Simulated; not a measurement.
# C₂H₃ClOTe: single points with varied inputs

How do the results and run time of C₂H₃ClOTe respond when the settings are drawn wide?

The runs use an electronic-structure code, Gaussian basis; the settings change from run to run.

## 1. The geometry

The geometry comes from an earlier relaxation with PBE0-D4 in a triple-zeta def2 set; it is a stationary point, not always the lowest conformer. Te takes a core potential in def2 sets; no spin-orbit term is included.

SMILES `ClC1([TeH])CO1`, 8 atoms, charge 0, spin multiplicity 1.

Atoms are counted from 1 here; the program's logs count them from 0.

Bond lengths: Cl1–C2 1.761 Å, C2–Te3 2.138 Å, C2–C4 1.459 Å, C2–O5 1.383 Å, Te3–H6 1.656 Å, C4–O5 1.428 Å, C4–H7 1.087 Å, C4–H8 1.085 Å. Angles: Cl1–C2–Te3 114.6°, Cl1–C2–C4 118.4°, Cl1–C2–O5 114.7°, Te3–C2–C4 119.4°, Te3–C2–O5 118.7°, C4–C2–O5 60.3°, C2–Te3–H6 92.1°, C2–C4–O5 57.2°, C2–C4–H7 120.0°, C2–C4–H8 118.3°, O5–C4–H7 115.2°, O5–C4–H8 115.1°, H7–C4–H8 116.9°, C2–O5–C4 62.5°.

Coordinates:

```xyz
8
charge 0, multiplicity 1
Cl   -1.3308   -0.0598    1.5431
C    -0.1334    0.0591    0.2576
Te    1.8856    0.2513    0.9346
C    -0.4030   -0.6185   -1.0064
O    -0.5374    0.7936   -0.8421
H     1.5273    1.6126    1.8074
H     0.4215   -0.9349   -1.6403
H    -1.3376   -1.1607   -1.1096
```

## 2. revPBE/def2-TZVPD

Set apart from the defaults: atoms shaken by 0.08 Å.

File in.yaml:

```yaml
crystal:
  periodic: [false, false, false]
  atoms:
    - {symbol: Cl, position_ang: [-1.261859, -0.118564, 1.642807]}
    - {symbol: C, position_ang: [-0.134746, 0.044075, 0.159593]}
    - {symbol: Te, position_ang: [1.867566, 0.268042, 0.911121]}
    - {symbol: C, position_ang: [-0.385293, -0.616930, -1.011943]}
    - {symbol: O, position_ang: [-0.552828, 0.833534, -0.801063]}
    - {symbol: H, position_ang: [1.490113, 1.527743, 1.808929]}
    - {symbol: H, position_ang: [0.399694, -0.987488, -1.640470]}
    - {symbol: H, position_ang: [-1.394892, -1.174877, -1.063243]}
basis:
  gaussian: {orbitals: def2-TZVPD}
hamiltonian: {xc: {name: revPBE}}
output: {forces: true}
```

On the command line:

```console
$ dft run in.yaml --threads 4 --pin off --events-out ev --progress --plain --max-ram 10444MiB
```

Output, shortened:

```text
Functional definition: revPBE
  name "revPBE"
  cite "Zhang & Yang, Phys. Rev. Lett. 80, 890 (1998) doi:10.1103/PhysRevLett.80.890"
  cite "Perdew, Burke & Ernzerhof, Phys. Rev. Lett. 77, 3865 (1996) doi:10.1103/PhysRevLett.77.3865"
[...]
1414 factors; their error is unknown
[...]
mean field -23983.61570094 eV, -881.3816203310 hartree, gradient 6.8e-6 eV, S^2 0.000000; 0 other end points of the search recorded, 0 dependent functions left out
[...]
reference -23983.61578133 eV, -881.3816232853 hartree; 32, 32 occupied and 214, 214 virtual orbitals, 1414 factors
Total energy: -23983.61578133 eV, -881.3816232853 hartree
Atom 0 at    -1.261859    -0.118564     1.642807 Å, force    -0.080035    -0.093911    -0.512844 eV/Å
Atom 1 at    -0.134746     0.044075     0.159593 Å, force     1.359312     0.707670     5.931471 eV/Å
Atom 2 at     1.867566     0.268042     0.911121 Å, force     1.226226    -1.195583    -0.718567 eV/Å
Atom 3 at    -0.385293    -0.616930    -1.011943 Å, force    -3.310173    -2.711661    -2.371154 eV/Å
Atom 4 at    -0.552828     0.833534    -0.801063 Å, force    -0.795366     1.284139    -2.323257 eV/Å
Atom 5 at     1.490113     1.527743     1.808929 Å, force    -0.421008     1.184026     0.839485 eV/Å
Atom 6 at     0.399694    -0.987488    -1.640470 Å, force     0.555596     0.069883    -0.654899 eV/Å
Atom 7 at    -1.394892    -1.174877    -1.063243 Å, force     1.465448     0.755438    -0.190235 eV/Å
Dipole moment:     0.168827    -0.258208    -0.294731 e Å
```

Wall time 3.6 s (4 threads of Arm Neoverse V1, shared host).

Largest force 6.126 eV/Å, dipole 2.05 D.

## 3. r2SCAN50/def2-mTZVPP

Set apart from the defaults: coordinates scaled by 0.92, a point charge of -1.00 e beside it.

File in.yaml:

```yaml
crystal:
  periodic: [false, false, false]
  atoms:
    - {symbol: Cl, position_ang: [-1.224320, -0.054972, 1.419638]}
    - {symbol: C, position_ang: [-0.122684, 0.054366, 0.236991]}
    - {symbol: Te, position_ang: [1.734714, 0.231215, 0.859807]}
    - {symbol: C, position_ang: [-0.370754, -0.569023, -0.925884]}
    - {symbol: O, position_ang: [-0.494440, 0.730120, -0.774730]}
    - {symbol: H, position_ang: [1.405086, 1.483587, 1.662779]}
    - {symbol: H, position_ang: [0.387752, -0.860079, -1.509085]}
    - {symbol: H, position_ang: [-1.230624, -1.067836, -1.020851]}
basis:
  gaussian: {orbitals: def2-mTZVPP, point_charges: [{charge: -1.00, position_ang: [4.863, 0.823, 0.277]}]}
hamiltonian: {xc: {name: r2SCAN50}}
```

Same command.

Output, shortened:

```text
Functional definition: r2SCAN50
  name "r2SCAN50"
  cite "Bursch, Neugebauer, Ehlert & Grimme, J. Chem. Phys. 156, 134105 (2022) doi:10.1063/5.0086040"
  cite "Furness, Kaplan, Ning, Perdew & Sun, J. Phys. Chem. Lett. 11, 8208 (2020) doi:10.1021/acs.jpclett.0c02405"
  cite "Furness, Kaplan, Ning, Perdew & Sun, J. Phys. Chem. Lett. 11, 9248 (2020) doi:10.1021/acs.jpclett.0c03077"
  parent r2scan
[...]
1588 factors; their error is unknown
[...]
mean field -23981.29090136 eV, -881.2961855223 hartree, gradient 4.3e-5 eV, S^2 0.000000; 0 other end points of the search recorded, 0 dependent functions left out
reference -23981.29090777 eV, -881.2961857576 hartree; 32, 32 occupied and 108, 108 virtual orbitals, 1588 factors
Total energy: -23981.29090777 eV, -881.2961857576 hartree
```

It took 2.7 s on 4 threads of Arm Neoverse V1, shared host.

## 4. RPBE/def2-mTZVPP

Options: charge +1, multiplicity 2, atoms shaken by 0.15 Å, D4 dispersion, high accuracy.

File in.yaml:

```yaml
crystal:
  periodic: [false, false, false]
  atoms:
    - {symbol: Cl, position_ang: [-1.324091, 0.100414, 1.434444]}
    - {symbol: C, position_ang: [-0.089941, -0.191231, 0.044659]}
    - {symbol: Te, position_ang: [1.795954, 0.377602, 1.040740]}
    - {symbol: C, position_ang: [-0.313397, -0.845203, -0.983678]}
    - {symbol: O, position_ang: [-0.707632, 0.823650, -0.976893]}
    - {symbol: H, position_ang: [1.522799, 1.463490, 1.927436]}
    - {symbol: H, position_ang: [0.540442, -1.183743, -1.509337]}
    - {symbol: H, position_ang: [-1.292889, -0.942550, -1.041527]}
basis:
  gaussian: {orbitals: def2-mTZVPP}
total_charge: 1
magnetization: {spin_polarized: true, initial_magnetization: 1}
hamiltonian: {xc: {name: RPBE}, dispersion: d4}
accuracy: high
```

Launched as before.

Output:

```text
Functional definition: RPBE
  name "RPBE"
  cite "Hammer, Hansen & Nørskov, Phys. Rev. B 59, 7413 (1999) doi:10.1103/PhysRevB.59.7413"
  cite "Perdew, Burke & Ernzerhof, Phys. Rev. Lett. 77, 3865 (1996) doi:10.1103/PhysRevLett.77.3865"
  parameter kappa = 0.804
  parameter beta = 0.06672455060314922
  exchange = rpbe_x(kappa = kappa, mu = beta*pi^2/3)
  correlation = pbe_c(beta = beta)
2957 factors; integrals over basis functions are off by at most 1.2e-8 eV
mean field evaluation 1: about -23892.8028 eV, gradient 1.1e2 eV
mean field evaluation 2: about -22508.6234 eV, gradient 2.9e2 eV
mean field evaluation 4: about -23946.7232 eV, gradient 7.5e1 eV
mean field evaluation 8: about -23973.3722 eV, gradient 7.6e0 eV
mean field evaluation 16: about -23973.6771 eV, gradient 2.5e-3 eV
mean field evaluation 32: about -23973.6771 eV, gradient 4.9e-8 eV
mean field -23973.67714283 eV, -881.0163850568 hartree, gradient 4.9e-8 eV, S^2 0.753402; 5 other end points of the search recorded, 0 dependent functions left out
reference -23973.67714634 eV, -881.0163851861 hartree; 32, 31 occupied and 108, 109 virtual orbitals, 2957 factors
Total energy: -23974.42553991 eV, -881.0438881424 hartree
```

Wall time 8.5 s (4 threads of Arm Neoverse V1, shared host); peak memory 0.62 GiB.

⟨S²⟩ 0.753.

## 5. wB97X-V/STO-3G

Options: charge +1, multiplicity 2, atoms shaken by 0.15 Å, high accuracy.

File in.yaml:

```yaml
crystal:
  periodic: [false, false, false]
  atoms:
    - {symbol: Cl, position_ang: [-0.970695, 0.127088, 1.331509]}
    - {symbol: C, position_ang: [-0.095266, 0.135264, 0.301269]}
    - {symbol: Te, position_ang: [1.693844, 0.088314, 0.934541]}
    - {symbol: C, position_ang: [-0.322960, -0.735197, -0.810312]}
    - {symbol: O, position_ang: [-0.413258, 0.904255, -0.814412]}
    - {symbol: H, position_ang: [1.571690, 1.626428, 1.513827]}
    - {symbol: H, position_ang: [0.671158, -0.874219, -1.600396]}
    - {symbol: H, position_ang: [-1.580916, -1.141428, -0.986731]}
basis:
  gaussian: {orbitals: STO-3G}
total_charge: 1
magnetization: {spin_polarized: true, initial_magnetization: 1}
hamiltonian: {xc: {name: wB97X-V}}
accuracy: high
output: {forces: true}
```

The command is unchanged.

Output, shortened:

```text
Functional definition: wB97X-V
  name "wB97X-V"
  cite "Mardirossian & Head-Gordon, Phys. Chem. Chem. Phys. 16, 9904 (2014) doi:10.1039/C3CP54374A"
  cite "Becke, J. Chem. Phys. 107, 8554 (1997) doi:10.1063/1.475007"
  cite "Vydrov & Van Voorhis, J. Chem. Phys. 133, 244103 (2010) doi:10.1063/1.3521275"
[...]
      + integral(e_c_pw_opposite_spin*poly(b97_u_opposite, cos0, cos1)) + vv10(b, c)
990 factors; integrals over basis functions are off by at most 8.2e-9 eV
236 factors; integrals over basis functions are off by at most 2.0e-9 eV
[...]
mean field -194687.52128687 eV, -7154.6344433508 hartree, gradient 2.5e-8 eV, S^2 0.754707; 2 other end points of the search recorded, 0 dependent functions left out
[...]
reference -194687.52128677 eV, -7154.6344433471 hartree; 46, 45 occupied and 8, 9 virtual orbitals, 990 factors
Total energy: -194687.52128677 eV, -7154.6344433471 hartree
Atom 0 at    -0.970695     0.127088     1.331509 Å, force   -26.906349     0.395260    29.944818 eV/Å
Atom 1 at    -0.095266     0.135264     0.301269 Å, force    19.361179    -1.096589   -21.984914 eV/Å
Atom 2 at     1.693844     0.088314     0.934541 Å, force     8.459158     0.332919     1.182183 eV/Å
Atom 3 at    -0.322960    -0.735197    -0.810312 Å, force    -2.302380     0.611677    -8.810704 eV/Å
Atom 4 at    -0.413258     0.904255    -0.814412 Å, force    -0.071176    -1.080236    -3.929274 eV/Å
Atom 5 at     1.571690     1.626428     1.513827 Å, force     0.043213     0.395909     0.359938 eV/Å
Atom 6 at     0.671158    -0.874219    -1.600396 Å, force    -4.000398    -0.665639     2.669996 eV/Å
Atom 7 at    -1.580916    -1.141428    -0.986731 Å, force     5.416754     1.106699     0.567958 eV/Å
Dipole moment:     0.089931    -0.009064    -0.196648 e Å
```

Run time: 24 s. Hardware: 4 threads of Arm Neoverse V1, shared host; peak memory 0.68 GiB.

Largest force 40.259 eV/Å, ⟨S²⟩ 0.755.

## 6. CAM-B3LYP/def2-TZVPD

Options: D3(BJ) dispersion, high accuracy.

File in.yaml:

```yaml
crystal:
  periodic: [false, false, false]
  atoms:
    - {symbol: Cl, position_ang: [-1.330782, -0.059752, 1.543084]}
    - {symbol: C, position_ang: [-0.133352, 0.059093, 0.257599]}
    - {symbol: Te, position_ang: [1.885559, 0.251320, 0.934573]}
    - {symbol: C, position_ang: [-0.402993, -0.618503, -1.006396]}
    - {symbol: O, position_ang: [-0.537434, 0.793609, -0.842097]}
    - {symbol: H, position_ang: [1.527268, 1.612594, 1.807368]}
    - {symbol: H, position_ang: [0.421470, -0.934869, -1.640310]}
    - {symbol: H, position_ang: [-1.337634, -1.160692, -1.109620]}
basis:
  gaussian: {orbitals: def2-TZVPD}
hamiltonian: {xc: {name: CAM-B3LYP}, dispersion: d3bj}
accuracy: high
```

Launched as before.

Output, shortened:

```text
Functional definition: CAM-B3LYP
  name "CAM-B3LYP"
  cite "Yanai, Tew & Handy, Chem. Phys. Lett. 393, 51 (2004) doi:10.1016/j.cplett.2004.06.011"
  cite "Iikura, Tsuneda, Yanai & Hirao, J. Chem. Phys. 115, 3540 (2001) doi:10.1063/1.1383587"
  cite "Becke, Phys. Rev. A 38, 3098 (1988) doi:10.1103/PhysRevA.38.3098"
  cite "Lee, Yang & Parr, Phys. Rev. B 37, 785 (1988) doi:10.1103/PhysRevB.37.785"
  cite "Vosko, Wilk & Nusair, Can. J. Phys. 58, 1200 (1980) doi:10.1139/p80-159"
[...]
  # Exact exchange under (alpha + beta erf(omega r))/r, Becke's under what is left of 1/r.
[...]
4225 factors; integrals over basis functions are off by at most 4.0e-9 eV
756 factors; integrals over basis functions are off by at most 1.8e-9 eV
[...]
mean field -23984.60303807 eV, -881.4179043013 hartree, gradient 7.7e-8 eV, S^2 0.000000; 0 other end points of the search recorded, 0 dependent functions left out
reference -23984.60305909 eV, -881.4179050736 hartree; 32, 32 occupied and 214, 214 virtual orbitals, 4225 factors
Total energy: -23984.80086817 eV, -881.4251744232 hartree
```

It took 21 s on 4 threads of Arm Neoverse V1, shared host; peak memory 2.3 GiB.

## 7. B2GP-PLYP/def2-TZVPD

Set apart from the defaults: finite nuclei.

in.yaml: that of step 6 with these lines changed.

```diff
@@ -12,4 +12,3 @@
 basis:
-  gaussian: {orbitals: def2-TZVPD}
-hamiltonian: {xc: {name: CAM-B3LYP}, dispersion: d3bj}
-accuracy: high
+  gaussian: {orbitals: def2-TZVPD, nuclear_model: gaussian}
+hamiltonian: {xc: {name: B2GP-PLYP}}
```

Same command.

Output, shortened:

```text
Functional definition: B2GP-PLYP
  name "B2GP-PLYP"
  cite "Karton, Tarnopolsky, Lamère, Schatz & Martin, J. Phys. Chem. A 112, 12868 (2008) doi:10.1021/jp801805p"
  cite "Becke, Phys. Rev. A 38, 3098 (1988) doi:10.1103/PhysRevA.38.3098"
  cite "Lee, Yang & Parr, Phys. Rev. B 37, 785 (1988) doi:10.1103/PhysRevB.37.785"
[...]
1758 factors; integrals over basis functions are off by at most 7.8e-4 eV
[...]
mean field -23957.67009601 eV, -880.4281369364 hartree, gradient 6.9e-6 eV, S^2 0.000000; 0 other end points of the search recorded, 0 dependent functions left out
12 core orbitals not correlated: weight in the atoms' cores, before any rotation towards them, 1.000 or more for the frozen orbitals, at most 0.000 for the correlated occupied ones
reference -23957.67023131 eV, -880.4281419084 hartree; 20, 20 occupied and 214, 214 virtual orbitals, 1758 factors
second order -37.75401349 eV of doubles, -0.00000000 eV of singles
Total energy: -23971.26167616 eV, -880.9276182942 hartree
```

Run time: 8.5 s. Hardware: 4 threads of Arm Neoverse V1, shared host; peak memory 0.84 GiB.

## 8. B97/def2-mTZVPP

Set apart from the defaults: multiplicity 3, atoms shaken by 0.03 Å.

File in.yaml:

```yaml
crystal:
  periodic: [false, false, false]
  atoms:
    - {symbol: Cl, position_ang: [-1.316450, -0.069311, 1.592545]}
    - {symbol: C, position_ang: [-0.147111, 0.066121, 0.186446]}
    - {symbol: Te, position_ang: [1.875134, 0.274741, 0.944766]}
    - {symbol: C, position_ang: [-0.408285, -0.616680, -1.016667]}
    - {symbol: O, position_ang: [-0.528189, 0.728268, -0.819141]}
    - {symbol: H, position_ang: [1.501572, 1.600731, 1.820680]}
    - {symbol: H, position_ang: [0.402638, -0.956270, -1.591021]}
    - {symbol: H, position_ang: [-1.365668, -1.164493, -1.146259]}
basis:
  gaussian: {orbitals: def2-mTZVPP}
magnetization: {spin_polarized: true, initial_magnetization: 2}
hamiltonian: {xc: {name: B97}}
```

The command is unchanged.

Output, shortened:

```text
Functional definition: B97
  name "B97"
  cite "Becke, J. Chem. Phys. 107, 8554 (1997) doi:10.1063/1.475007"
[...]
      + integral(e_c_pw_opposite_spin*poly(b97_u_opposite, cos0, cos1, cos2))
1363 factors; integrals over basis functions are off by at most 1.1e-3 eV
[...]
mean field -23979.79072441 eV, -881.2410550361 hartree, gradient 6.0e-5 eV, S^2 2.005447; 2 other end points of the search recorded, 0 dependent functions left out
reference -23979.79075426 eV, -881.2410561332 hartree; 33, 31 occupied and 107, 109 virtual orbitals, 1363 factors
Total energy: -23979.79075426 eV, -881.2410561332 hartree
```

It took 9.5 s on 4 threads of Arm Neoverse V1, shared host; peak memory 0.63 GiB.

⟨S²⟩ 2.005.

## 9. wB97X-V/def2-TZVPP

File in.yaml:

```yaml
crystal:
  periodic: [false, false, false]
  atoms:
    - {symbol: Cl, position_ang: [-1.330782, -0.059752, 1.543084]}
    - {symbol: C, position_ang: [-0.133352, 0.059093, 0.257599]}
    - {symbol: Te, position_ang: [1.885559, 0.251320, 0.934573]}
    - {symbol: C, position_ang: [-0.402993, -0.618503, -1.006396]}
    - {symbol: O, position_ang: [-0.537434, 0.793609, -0.842097]}
    - {symbol: H, position_ang: [1.527268, 1.612594, 1.807368]}
    - {symbol: H, position_ang: [0.421470, -0.934869, -1.640310]}
    - {symbol: H, position_ang: [-1.337634, -1.160692, -1.109620]}
basis:
  gaussian: {orbitals: def2-TZVPP}
hamiltonian: {xc: {name: wB97X-V}}
output: {forces: true}
```

Same command.

Output, shortened:

```text
Functional definition: wB97X-V
  name "wB97X-V"
  cite "Mardirossian & Head-Gordon, Phys. Chem. Chem. Phys. 16, 9904 (2014) doi:10.1039/C3CP54374A"
  cite "Becke, J. Chem. Phys. 107, 8554 (1997) doi:10.1063/1.475007"
  cite "Vydrov & Van Voorhis, J. Chem. Phys. 133, 244103 (2010) doi:10.1063/1.3521275"
[...]
      + integral(e_c_pw_opposite_spin*poly(b97_u_opposite, cos0, cos1)) + vv10(b, c)
1409 factors; their error is unknown
288 factors; integrals over basis functions are off by at most 2.9e-5 eV
[...]
mean field -23982.70790647 eV, -881.3482594994 hartree, gradient 6.4e-5 eV, S^2 0.000000; 0 other end points of the search recorded, 0 dependent functions left out
[...]
reference -23982.70790459 eV, -881.3482594305 hartree; 32, 32 occupied and 195, 195 virtual orbitals, 1409 factors
Total energy: -23982.70790459 eV, -881.3482594305 hartree
Atom 0 at    -1.330782    -0.059752     1.543084 Å, force    -0.040024    -0.002892     0.015227 eV/Å
Atom 1 at    -0.133352     0.059093     0.257599 Å, force     0.287043    -0.090415     0.285158 eV/Å
Atom 2 at     1.885559     0.251320     0.934573 Å, force    -0.172096     0.113219     0.020312 eV/Å
Atom 3 at    -0.402993    -0.618503    -1.006396 Å, force    -0.041165    -0.166574    -0.083605 eV/Å
Atom 4 at    -0.537434     0.793609    -0.842097 Å, force    -0.065791     0.250430    -0.162181 eV/Å
Atom 5 at     1.527268     1.612594     1.807368 Å, force     0.037836    -0.096795    -0.057627 eV/Å
Atom 6 at     0.421470    -0.934869    -1.640310 Å, force     0.006626    -0.002742    -0.009370 eV/Å
Atom 7 at    -1.337634    -1.160692    -1.109620 Å, force    -0.012429    -0.004230    -0.007915 eV/Å
Dipole moment:     0.199574    -0.280936    -0.139096 e Å
```

It took 9.5 s on 4 threads of Arm Neoverse V1, shared host; peak memory 0.82 GiB.

Largest force 0.415 eV/Å, dipole 1.78 D.

## 10. SVWN5/ANO-RCC-VTZP

This run has charge -1, multiplicity 2.

in.yaml: that of step 9 with these lines changed.

```diff
@@ -12,4 +12,5 @@
 basis:
-  gaussian: {orbitals: def2-TZVPP}
-hamiltonian: {xc: {name: wB97X-V}}
-output: {forces: true}
+  gaussian: {orbitals: ANO-RCC-VTZP}
+total_charge: -1
+magnetization: {spin_polarized: true, initial_magnetization: 1}
+hamiltonian: {xc: {name: SVWN5}}
```

Launched as before.

Output:

```text
Functional definition: SVWN5
  name "SVWN5"
  cite "Dirac, Proc. Camb. Phil. Soc. 26, 376 (1930) doi:10.1017/S0305004100016108"
  cite "Slater, Phys. Rev. 81, 385 (1951) doi:10.1103/PhysRev.81.385"
  cite "Vosko, Wilk & Nusair, Can. J. Phys. 58, 1200 (1980) doi:10.1139/p80-159"
  exchange = slater_x
  correlation = vwn5_c
1741 factors; their error is unknown
mean field evaluation 1: about -201351.2505 eV, gradient 2.6e1 eV
mean field evaluation 2: about -201343.2007 eV, gradient 4.6e1 eV
mean field evaluation 4: about -201354.3103 eV, gradient 6.8e0 eV
mean field evaluation 8: about -201354.5601 eV, gradient 1.8e-1 eV
mean field evaluation 16: about -201354.5225 eV, gradient 2.1e-3 eV
mean field evaluation 32: about -201352.2247 eV, gradient 7.9e0 eV
mean field -201354.52252364 eV, -7399.6422197463 hartree, gradient 1.3e-5 eV, S^2 0.750633; 10 other end points of the search recorded, 0 dependent functions left out
reference -201354.52257422 eV, -7399.6422216053 hartree; 47, 46 occupied and 187, 188 virtual orbitals, 1741 factors
Total energy: -201354.52257422 eV, -7399.6422216053 hartree
Relativity: scalar
```

It took 12 s on 4 threads of Arm Neoverse V1, shared host; peak memory 0.8 GiB.

⟨S²⟩ 0.751.

## 11. The runs in one table

| level | charge | multiplicity | geometry | functions | energy (eV) | time |
| --- | --- | --- | --- | --- | --- | --- |
| revPBE/def2-TZVPD | 0 | 1 | shaken | 246 | -23983.616 | 3.6 s |
| r2SCAN50/def2-mTZVPP | 0 | 1 | scaled, point charge | 140 | -23981.291 | 2.7 s |
| RPBE/def2-mTZVPP | 1 | 2 | shaken | 140 | -23974.426 | 8.5 s |
| wB97X-V/STO-3G | 1 | 2 | shaken | 54 | -194687.521 | 24 s |
| CAM-B3LYP/def2-TZVPD | 0 | 1 | relaxed | 246 | -23984.801 | 21 s |
| B2GP-PLYP/def2-TZVPD | 0 | 1 | relaxed | 246 | -23971.262 | 8.5 s |
| B97/def2-mTZVPP | 0 | 3 | shaken | 140 | -23979.791 | 9.5 s |
| wB97X-V/def2-TZVPP | 0 | 1 | relaxed | 227 | -23982.708 | 9.5 s |
| SVWN5/ANO-RCC-VTZP | -1 | 2 | relaxed | 234 | -201354.523 | 12 s |

## 12. Results

| quantity | value |
| --- | --- |
| runs | 9 |
| quickest | r2SCAN50/def2-mTZVPP, 2.7 s |
| slowest | wB97X-V/STO-3G, 24 s |
| spread of total energies, same state and geometry | 13.5 eV |

What this shows: Run time spans a factor of 9, from r2SCAN50/def2-mTZVPP to wB97X-V/STO-3G. The jobs differ in tasks and options as well as level. The totals spread over 14 eV; they can't be compared across methods or bases. At the PBE0-D4/def2-TZVP geometry and in the same state, the sound runs without point charges leave forces up to 0.41 eV/Å (wB97X-V/def2-TZVPP), against 6.1 eV/Å where the atoms were moved.
